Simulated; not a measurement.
# NaCl: response to strain

Aim: deform NaCl (equal xy, yz and zx engineering shear strains of +2 %) and compute stress, forces and field gradients with LAPW, PAW and all-electron datasets made for the crystal.

Method: DFT PBE, scalar-relativistic.

### Step 1. The starting structure

Symmetry: Pm-3m, No. 221, cubic system. The conventional cell has a = 2.860 Å, b = 2.860 Å, c = 2.860 Å, α = 90.00°, β = 90.00°, γ = 90.00°. Na (site symmetry m-3m) is surrounded by 8 Cl at 2.48 Å. Cl (site symmetry m-3m) is surrounded by 8 Na at 2.48 Å.

Structure file:

```
Na Cl
1.0
     2.86000    0.00000    0.00000
     0.00000    2.86000    0.00000
     0.00000    0.00000    2.86000
Na Cl
1 1
Direct
  0.00000 0.00000 0.00000
  0.50000 0.50000 0.50000
```

Atoms are numbered in the order of the input: Na1, Cl2.

### Step 2. The deformed structure

Space group Pm-3m before, R-3m after.

### Step 3. Full-potential LAPW

input.yaml reads:

```yaml
crystal:
  lattice:
    - [2.86, 0.0286, 0.0286]
    - [0.0286, 2.86, 0.0286]
    - [0.0286, 0.0286, 2.86]
  atoms:
    - { symbol: Na, position: [0.0, 0.0, 0.0] }
    - { symbol: Cl, position: [0.5, 0.5, 0.5] }
kpoints:
  mp_grid: { grid: [8, 8, 8] }
  band_path:
    path:
      - [0.0, 0.0, 0.0]
      - [0.5, 0.5, 0.5]
      - [0.5193194925, 0.4806805075, 0.5]
      - [0.5, -0.4806805075, 0.4806805075]
      - [0.5, 0.0, 0.0]
      - [0.0, 0.0, 0.0]
      - [0.4903402537, -0.4903402537, 0.0]
      - [0.5096597463, 0.0, 0.4903402537]
      - [0.5, 0.0, 0.5]
    npoints: 5
scf:
  occupations: { method: fermi_dirac, width: 0.02 }
hamiltonian:
  xc: pbe
  pseudopotentials: { kind: all_electron, lapw: { basis_error: 0.00025 } }
output:
  forces: true
  stress: true
  eigenvalues: true
```

Started as:

```
dft run input.yaml --threads 1 --pin off --max-ram 3072MiB --backend cpu --events-out ev --progress --plain --runs-dir out
```

What it wrote (excerpt; [...] marks lines left out):

```text
LAPW: plane waves up to 8.239 Å⁻¹, error target 2.5e-4 eV per atom; small_component_spin mean_spin; Na in spheres of 1.254 Å, 9 of its electrons in bands, Dirac shells []; Cl in spheres of 1.207 Å, 15 of its electrons in bands, Dirac shells []
[...]
Pseudopotentials: kind: all_electron
Pseudopotential: Na, LAPW, valence charge 9, Koelling and Harmon's equation, gaussian nucleus
Pseudopotential: Cl, LAPW, valence charge 15, Koelling and Harmon's equation, gaussian nucleus
Functional definition: PBE
[...]
Crystal: 2 atoms, lattice volume = 23.387 Å³
Basis set: ecut = 258.62896324097005 eV, 227 PW (Γ), exchange–correlation at level 2
Bands: 16, of which v1, the nominal top of the filled ones, is band 12 counted from 1 (11 counted from 0)
Symmetry: 12 space group operations
Space group: R-3m (ITA 166), of the structure as read, at distance tolerance 2.9e-5 Å
k-points: 65 of 512
[...]
SCF iter   1: F=—  HF=-16979.468631 eV  |F-HF|=—  |Δ(HF+E_count)|=         —  Δρ=3.76e-2  dr2=4.84e-1  ethr=2.02e-3  ⟨swp⟩=2.0  Hψ=7051  notcnv=0
[...]
the basis was enlarged: its passes take 1.9 MiB over the memory plan, 1 of 1 planned eigensolver slots
[...]
SCF iter   6: F=-16979.167618 eV  HF=-16979.167618 eV  |F-HF|=1.25e-7  |Δ(HF+E_count)|=   1.55e-7  Δρ=1.77e-5  dr2=3.71e-8  ethr=5.91e-9  ⟨swp⟩=3.0  Hψ=3220  notcnv=0
[...]
NSCF: frozen V_eff on 41 k-points
SCF converged after 6 iterations
Free energy (F): -16979.167618 eV
[...]
E sigma→0 (E₀):  -16979.167618 eV
Fermi energy:    12.878619 eV
[...]
--- Forces (eV/Å), atoms counted from 1 ---
  atom   1  Na     0.00000000     0.00000000     0.00000000
  atom   2  Cl     0.00000000     0.00000000     0.00000000
[...]
--- Stress (GPa, compression-positive) ---
       65.117676      -1.270207      -1.270207
       -1.270207      65.117676      -1.270207
       -1.270207      -1.270207      65.117676
  P = ⅓ Tr σ = 65.1177 GPa (651.177 kbar)
--- Band table (eV; the first three rows and the last of 65) ---
  k-point 0: bands = ["-234.2881", "-173.1691", "-173.1691", "-173.1691", "-40.2046", "-12.0575", "-12.0575", "-12.0436", "-6.2597", "9.3964", "9.3964", "9.5147", "17.2847", "17.2847", "18.1295", "27.6222"]
[...]
```

It took 3.1 s on 1 thread of AMD EPYC 9B45 (Zen 5), shared host; peak memory 0.35 GiB.

Result: pressure 65.12 GPa; gap 4.38 eV.

### Step 4. PAW with frozen cores

input.yaml reads:

```yaml
crystal:
  lattice:
    - [2.86, 0.0286, 0.0286]
    - [0.0286, 2.86, 0.0286]
    - [0.0286, 0.0286, 2.86]
  atoms:
    - { symbol: Na, position: [0.0, 0.0, 0.0] }
    - { symbol: Cl, position: [0.5, 0.5, 0.5] }
kpoints:
  mp_grid: { grid: [8, 8, 8] }
scf:
  occupations: { method: fermi_dirac, width: 0.02 }
hamiltonian:
  xc: pbe
  pseudopotentials: { kind: paw }
output:
  forces: true
  stress: true
  eigenvalues: true
  efg: { contact_densities: true }
  write_density: true
  write_potential: true
  elf: true
  volumetric_format: npy
```

Started as:

```
dft run input.yaml --threads 1 --pin off --max-ram 3072MiB --backend cpu --events-out ev --progress --plain --runs-dir out
```

What it wrote:

```text
Engine: dft
Pseudopotentials: kind: paw
Pseudopotential: Na, paw, valence charge 9, recommended cutoff 420 eV (normal)
Pseudopotential: Cl, paw, valence charge 7, recommended cutoff 420 eV (normal)
Functional definition: PBE
  parameter kappa = 0.804
  parameter beta = 0.06672455060314922
  exchange = pbe_x(kappa = kappa, mu = beta*pi^2/3)
  correlation = pbe_c(beta = beta)
Crystal: 2 atoms, lattice volume = 23.387 Å³
Basis set: ecut = 420 eV, 461 PW (Γ), exchange–correlation on 40×40×40 points (8 copies of the dense FFT grid, shifted against one another)
Bands: 12, of which v1, the nominal top of the filled ones, is band 8 counted from 1 (7 counted from 0)
Symmetry: 12 space group operations
Space group: R-3m (ITA 166), of the structure as read, at distance tolerance 2.9e-5 Å
k-points: 65 of 512
Non-local potential: Na, projectors of the file, l = 0: 3, l = 1: 2, l = 2: 1
Non-local potential: Cl, projectors of the file, l = 0: 2, l = 1: 2, l = 2: 2
PAW form: soft (Blöchl's): semilocal exchange-correlation on the pseudo side does not see the compensation charge
PAW one-centre angular grid: Na, 110 points (default); XC on 64 Gauss nodes
PAW one-centre angular grid: Cl, 110 points (default); XC on 64 Gauss nodes
Initial density: superposition of atomic densities (neutral atoms: chi_scale 0, normalization atom), corrected by the library's trained network
Initial wavefunctions: pseudopotential atomic-orbital guess
Functional: x = pbe(κ = 0.804, μ = 0.2195149727645171), c = pbe(β = 0.06672455060314922)
SCF iter   1: F=—  HF=-2566.977151 eV  |F-HF|=—  |Δ(HF+E_count)|=         —  Δρ=8.75e-4  dr2=1.22e-4  ethr=1.77e-3  ⟨swp⟩=7.2  Hψ=5090  notcnv=0
preconditioner: auto → none  [insulator: Δε(μ)=4.387 eV  Ē_g=23.586 eV  σ=0.020 eV  W_gap=1.00  n_scr=6 (ndim 8)  ℏωp=28.7 eV  f_vac=0.000  D(μ)=0.00/eV (n_scr^D=0)  ε∞_Penn≈2.5]
SCF iter   2: F=—  HF=-2566.976281 eV  |F-HF|=—  |Δ(HF+E_count)|=   8.70e-4  Δρ=7.87e-4  dr2=1.04e-4  ethr=7.65e-7  ⟨swp⟩=2.4  Hψ=1910  notcnv=0
SCF iter   3: F=—  HF=-2566.976186 eV  |F-HF|=—  |Δ(HF+E_count)|=   9.50e-5  Δρ=3.90e-4  dr2=2.32e-5  ethr=6.51e-7  ⟨swp⟩=2.2  Hψ=1285  notcnv=0
SCF iter   4: F=—  HF=-2566.976100 eV  |F-HF|=—  |Δ(HF+E_count)|=   8.60e-5  Δρ=1.31e-4  dr2=3.38e-6  ethr=1.45e-7  ⟨swp⟩=2.0  Hψ=1300  notcnv=0
SCF iter   5: F=—  HF=-2566.976099 eV  |F-HF|=—  |Δ(HF+E_count)|=   1.35e-6  Δρ=5.32e-5  dr2=5.25e-7  ethr=2.11e-8  ⟨swp⟩=2.7  Hψ=1204  notcnv=0
SCF iter   6: F=-2566.976098 eV  HF=-2566.976098 eV  |F-HF|=3.08e-8  |Δ(HF+E_count)|=   2.38e-7  Δρ=1.36e-5  dr2=4.17e-8  ethr=6.25e-10  ⟨swp⟩=5.2  Hψ=4398  notcnv=0
SCF 1 converged in 6 iterations: F = -2566.976098 eV  dr2 = 4.17e-8
SCF converged after 6 iterations
Free energy (F): -2566.976098 eV
Harris-Foulkes:  -2566.976098 eV  (|F-HF|=3.08e-8)
Internal energy: -2566.976098 eV  (E = F + TS)
E sigma→0 (E₀):  -2566.976098 eV
Fermi energy:    12.509031 eV
--- Per-component energies (eV) ---
  E_band       = -123.989772
  E_kinetic    = 295.811415
  E_local      = -1152.745732  (includes V_loc(G=0)·N_el)
  E_nonlocal   = 145.699994
  E_hartree    = 401.577226
  E_xc         = -151.802864
  E_vxc        = -179.827464  (∫ρ·V_xc dr)
  E_paw        = -922.614360  (= ΣΔE_a)
  E_vpaw       = -36.079077  (= ΣTr[D̂ρ^β])
  E_aug_tail   = 0.000086  (compensation charges beyond the density's cutoff)
  E_ewald      = -1182.901863
  E_smearing   = -0.000000  (= −TS)
  E_closure    = -0.000000  (closes the sum)
  Σ components = -2566.976098   (vs F -2566.976098, Δ=0.00e0)
--- Forces (eV/Å), atoms counted from 1 ---
  atom   1  Na    -0.00000000    -0.00000000    -0.00000000
  atom   2  Cl     0.00000000     0.00000000     0.00000000
  max |Σ_I F_I| component: 2.07e-30 eV/Å
--- Stress (GPa, compression-positive) ---
       65.096618      -1.264716      -1.264716
       -1.264716      65.096618      -1.264716
       -1.264716      -1.264716      65.096618
  P = ⅓ Tr σ = 65.0966 GPa (650.966 kbar)
--- PAW observables at the nuclei: V_zz in 10²¹ V/m², potentials from the cell's mean, atoms counted from 1 ---
  atom   1  Na V_zz =    +0.362753   η = 0.0000   by run symmetry: allowed
            electrostatic potential = -983.198380 V   contact ρ = 5905.661083 e/Å³
  atom   2  Cl V_zz =    +0.070708   η = 0.0000   by run symmetry: allowed
            electrostatic potential = -1780.956803 V   contact ρ = 24092.557371 e/Å³
--- Band table (eV; the first three rows and the last of 65) ---
  k-point 0: bands = ["-40.5546", "-12.4047", "-12.4047", "-12.3909", "-6.6269", "9.0265", "9.0265", "9.1448", "16.9133", "16.9133", "17.7648", "27.2463"]
  k-point 1: bands = ["-40.5510", "-12.4693", "-12.3992", "-12.3898", "-6.4239", "7.9006", "9.0866", "9.1740", "17.1533", "17.5770", "18.8804", "26.2216"]
  k-point 2: bands = ["-40.5423", "-12.6259", "-12.3860", "-12.3780", "-5.8963", "5.8182", "9.2382", "9.3421", "17.8405", "18.3131", "21.7881", "24.4991"]
  k-point 64: bands = ["-40.4864", "-12.5863", "-12.5787", "-12.5787", "-3.0434", "5.4443", "5.6018", "5.6018", "16.3162", "16.7328", "16.7328", "27.5119"]
```

Wall time 0.99 s (1 thread of AMD EPYC 9B45 (Zen 5), shared host); peak memory 0.38 GiB.

Result: pressure 65.10 GPa; gap on the k mesh 4.38 eV; Vzz Na1 0.36 (η = 0.00), Cl2 0.07 (η = 0.00) (10²¹ V/m²).

The fields are shown in the conventional cell of this run's space group, carried over from its grid by interpolation.

Density in a lattice plane of the grid's cell (edges 4.00 and 5.05 Å, at 0.000 of the third edge), which holds Na and Cl.

Ten even steps from ' ' (0.05 e/Å³) to '@' (20.78 e/Å³):
```
##++::                              ::++
::..                                  ..
                                        
                                        
                                        
                                        
                                        
                                        
                                        
                                        
                                        
                                        
                                        
                                        
                                        
                                        
                                        
::..                                  ..
##++::                              ::++
@@%%==..                          ..==%%
```
Columns run along the first of these edges and rows up along the second, over one cell in 20 and 20 even steps from the bottom left corner. Atoms in the plane (fractional): Na at (0.00, 0.00), Cl at (1.00, 0.50).

ELF in the same plane.

Values, 12 rows by 10 columns:
```
0.55 0.59 0.07 0.11 0.32 0.37 0.32 0.11 0.07 0.59
0.19 0.08 0.03 0.25 0.57 0.63 0.57 0.25 0.03 0.08
0.40 0.33 0.12 0.13 0.34 0.40 0.34 0.13 0.12 0.33
0.86 0.84 0.57 0.11 0.08 0.09 0.08 0.11 0.57 0.84
0.70 0.83 0.85 0.42 0.04 0.03 0.04 0.42 0.85 0.83
0.16 0.69 0.87 0.65 0.07 0.01 0.07 0.65 0.87 0.69
0.70 0.83 0.85 0.42 0.04 0.03 0.04 0.42 0.85 0.83
0.86 0.84 0.57 0.11 0.08 0.09 0.08 0.11 0.57 0.84
0.40 0.33 0.12 0.13 0.34 0.40 0.34 0.13 0.12 0.33
0.19 0.08 0.03 0.25 0.57 0.63 0.57 0.25 0.03 0.08
0.55 0.59 0.07 0.11 0.32 0.37 0.32 0.11 0.07 0.59
0.14 0.54 0.22 0.05 0.11 0.11 0.11 0.05 0.22 0.54
```
Columns run along the first of these edges and rows up along the second, over one cell in 10 and 12 even steps from the bottom left corner. Atoms in the plane (fractional): Na at (0.00, 0.00), Cl at (1.00, 0.50).

Both are smooth fields of the valence electrons: close to the nuclei they are not physical.

Outside the cores ELF peaks at 0.87 in the shell around Cl, 0.8 Å from Cl.

### Step 5. All-electron PAW on datasets made for the crystal

input.yaml, as its differences from that of step 4:

```diff
@@ -14,3 +14,3 @@
   xc: pbe
-  pseudopotentials: { kind: paw }
+  pseudopotentials: { kind: all_electron, datasets: crystal }
 output:
@@ -20,5 +20 @@
   efg: { contact_densities: true }
-  write_density: true
-  write_potential: true
-  elf: true
-  volumetric_format: npy
```

Started as:

```
dft run input.yaml --threads 1 --pin off --max-ram 3072MiB --backend cpu --events-out ev --progress --plain --runs-dir out
```

What it wrote (excerpt; [...] marks lines left out):

```text
[...]
Pseudopotentials: kind: all_electron
Pseudopotential: Na, paw, valence charge 9, recommended cutoff 300 eV (normal), Koelling and Harmon's equation, gaussian nucleus
Pseudopotential: Cl, paw, valence charge 7, recommended cutoff 300 eV (normal), Koelling and Harmon's equation, gaussian nucleus
Functional definition: PBE
[...]
Crystal: 2 atoms, lattice volume = 23.387 Å³
Basis set: ecut = 300 eV, 257 PW (Γ), exchange–correlation on 36×36×36 points (8 copies of the dense FFT grid, shifted against one another)
Bands: 12, of which v1, the nominal top of the filled ones, is band 8 counted from 1 (7 counted from 0)
Symmetry: 12 space group operations
Space group: R-3m (ITA 166), of the structure as read, at distance tolerance 2.9e-5 Å
k-points: 65 of 512
[...]
--- Forces (eV/Å), atoms counted from 1 ---
  atom   1  Na     0.00000000    -0.00000000    -0.00000000
  atom   2  Cl     0.00000000     0.00000000    -0.00000000
[...]
--- Stress (GPa, compression-positive) ---
       65.119106      -1.270723      -1.270723
       -1.270723      65.119106      -1.270723
       -1.270723      -1.270723      65.119106
  P = ⅓ Tr σ = 65.1191 GPa (651.191 kbar)
--- PAW observables at the nuclei: V_zz in 10²¹ V/m², potentials from the cell's mean, atoms counted from 1 ---
  atom   1  Na V_zz =    +0.368434   η = 0.0000   by run symmetry: allowed
            electrostatic potential = -983.055527 V   contact ρ = 5908.477659 e/Å³
  atom   2  Cl V_zz =    +0.073617   η = 0.0000   by run symmetry: allowed
            electrostatic potential = -1780.620620 V   contact ρ = 24117.419768 e/Å³
--- Band table (eV; the first three rows and the last of 65) ---
  k-point 0: bands = ["-40.2045", "-12.0576", "-12.0576", "-12.0436", "-6.2596", "9.3965", "9.3965", "9.5147", "17.2850", "17.2850"]
[...]
```

Wall time 2.5 s (1 thread of AMD EPYC 9B45 (Zen 5), shared host); peak memory 0.46 GiB.

This run gives: pressure 65.12 GPa; gap on the k mesh 4.38 eV; Vzz Na1 0.37 (η = 0.00), Cl2 0.07 (η = 0.00) (10²¹ V/m²).

### Step 6. Side by side

Stress (GPa, compression positive):

```tsv
method	xx	yy	zz	yz	xz	xy
LAPW	65.12	65.12	65.12	-1.27	-1.27	-1.27
PAW	65.10	65.10	65.10	-1.26	-1.26	-1.26
crystal datasets	65.12	65.12	65.12	-1.27	-1.27	-1.27
```

| method | pressure (GPa) | gap on the k mesh (eV) | Vzz Na1 (10²¹ V/m²) | Vzz Cl2 (10²¹ V/m²) | SCF cycles, all passes |
| --- | --- | --- | --- | --- | --- |
| LAPW | 65.12 | 4.38 | – | – | 6 |
| PAW | 65.10 | 4.38 | 0.36 | 0.07 | 6 |
| crystal datasets | 65.12 | 4.38 | 0.37 | 0.07 | 8 |

### Step 7. Results

| quantity | value |
| --- | --- |
| pressure | LAPW 65.12, PAW 65.10, crystal datasets 65.12 GPa |
| largest shear or deviatoric stress (LAPW) | 1.27 GPa |

What this shows: The largest part of the stress beyond the pressure is 1.27 GPa in size; the atoms are carried along and not relaxed. No run of the undeformed cell stands beside it, so the pressure holds what the given cell had before the change. PAW: stress within 0.02 GPa of LAPW. Crystal datasets: stress within 0.01 GPa of LAPW.
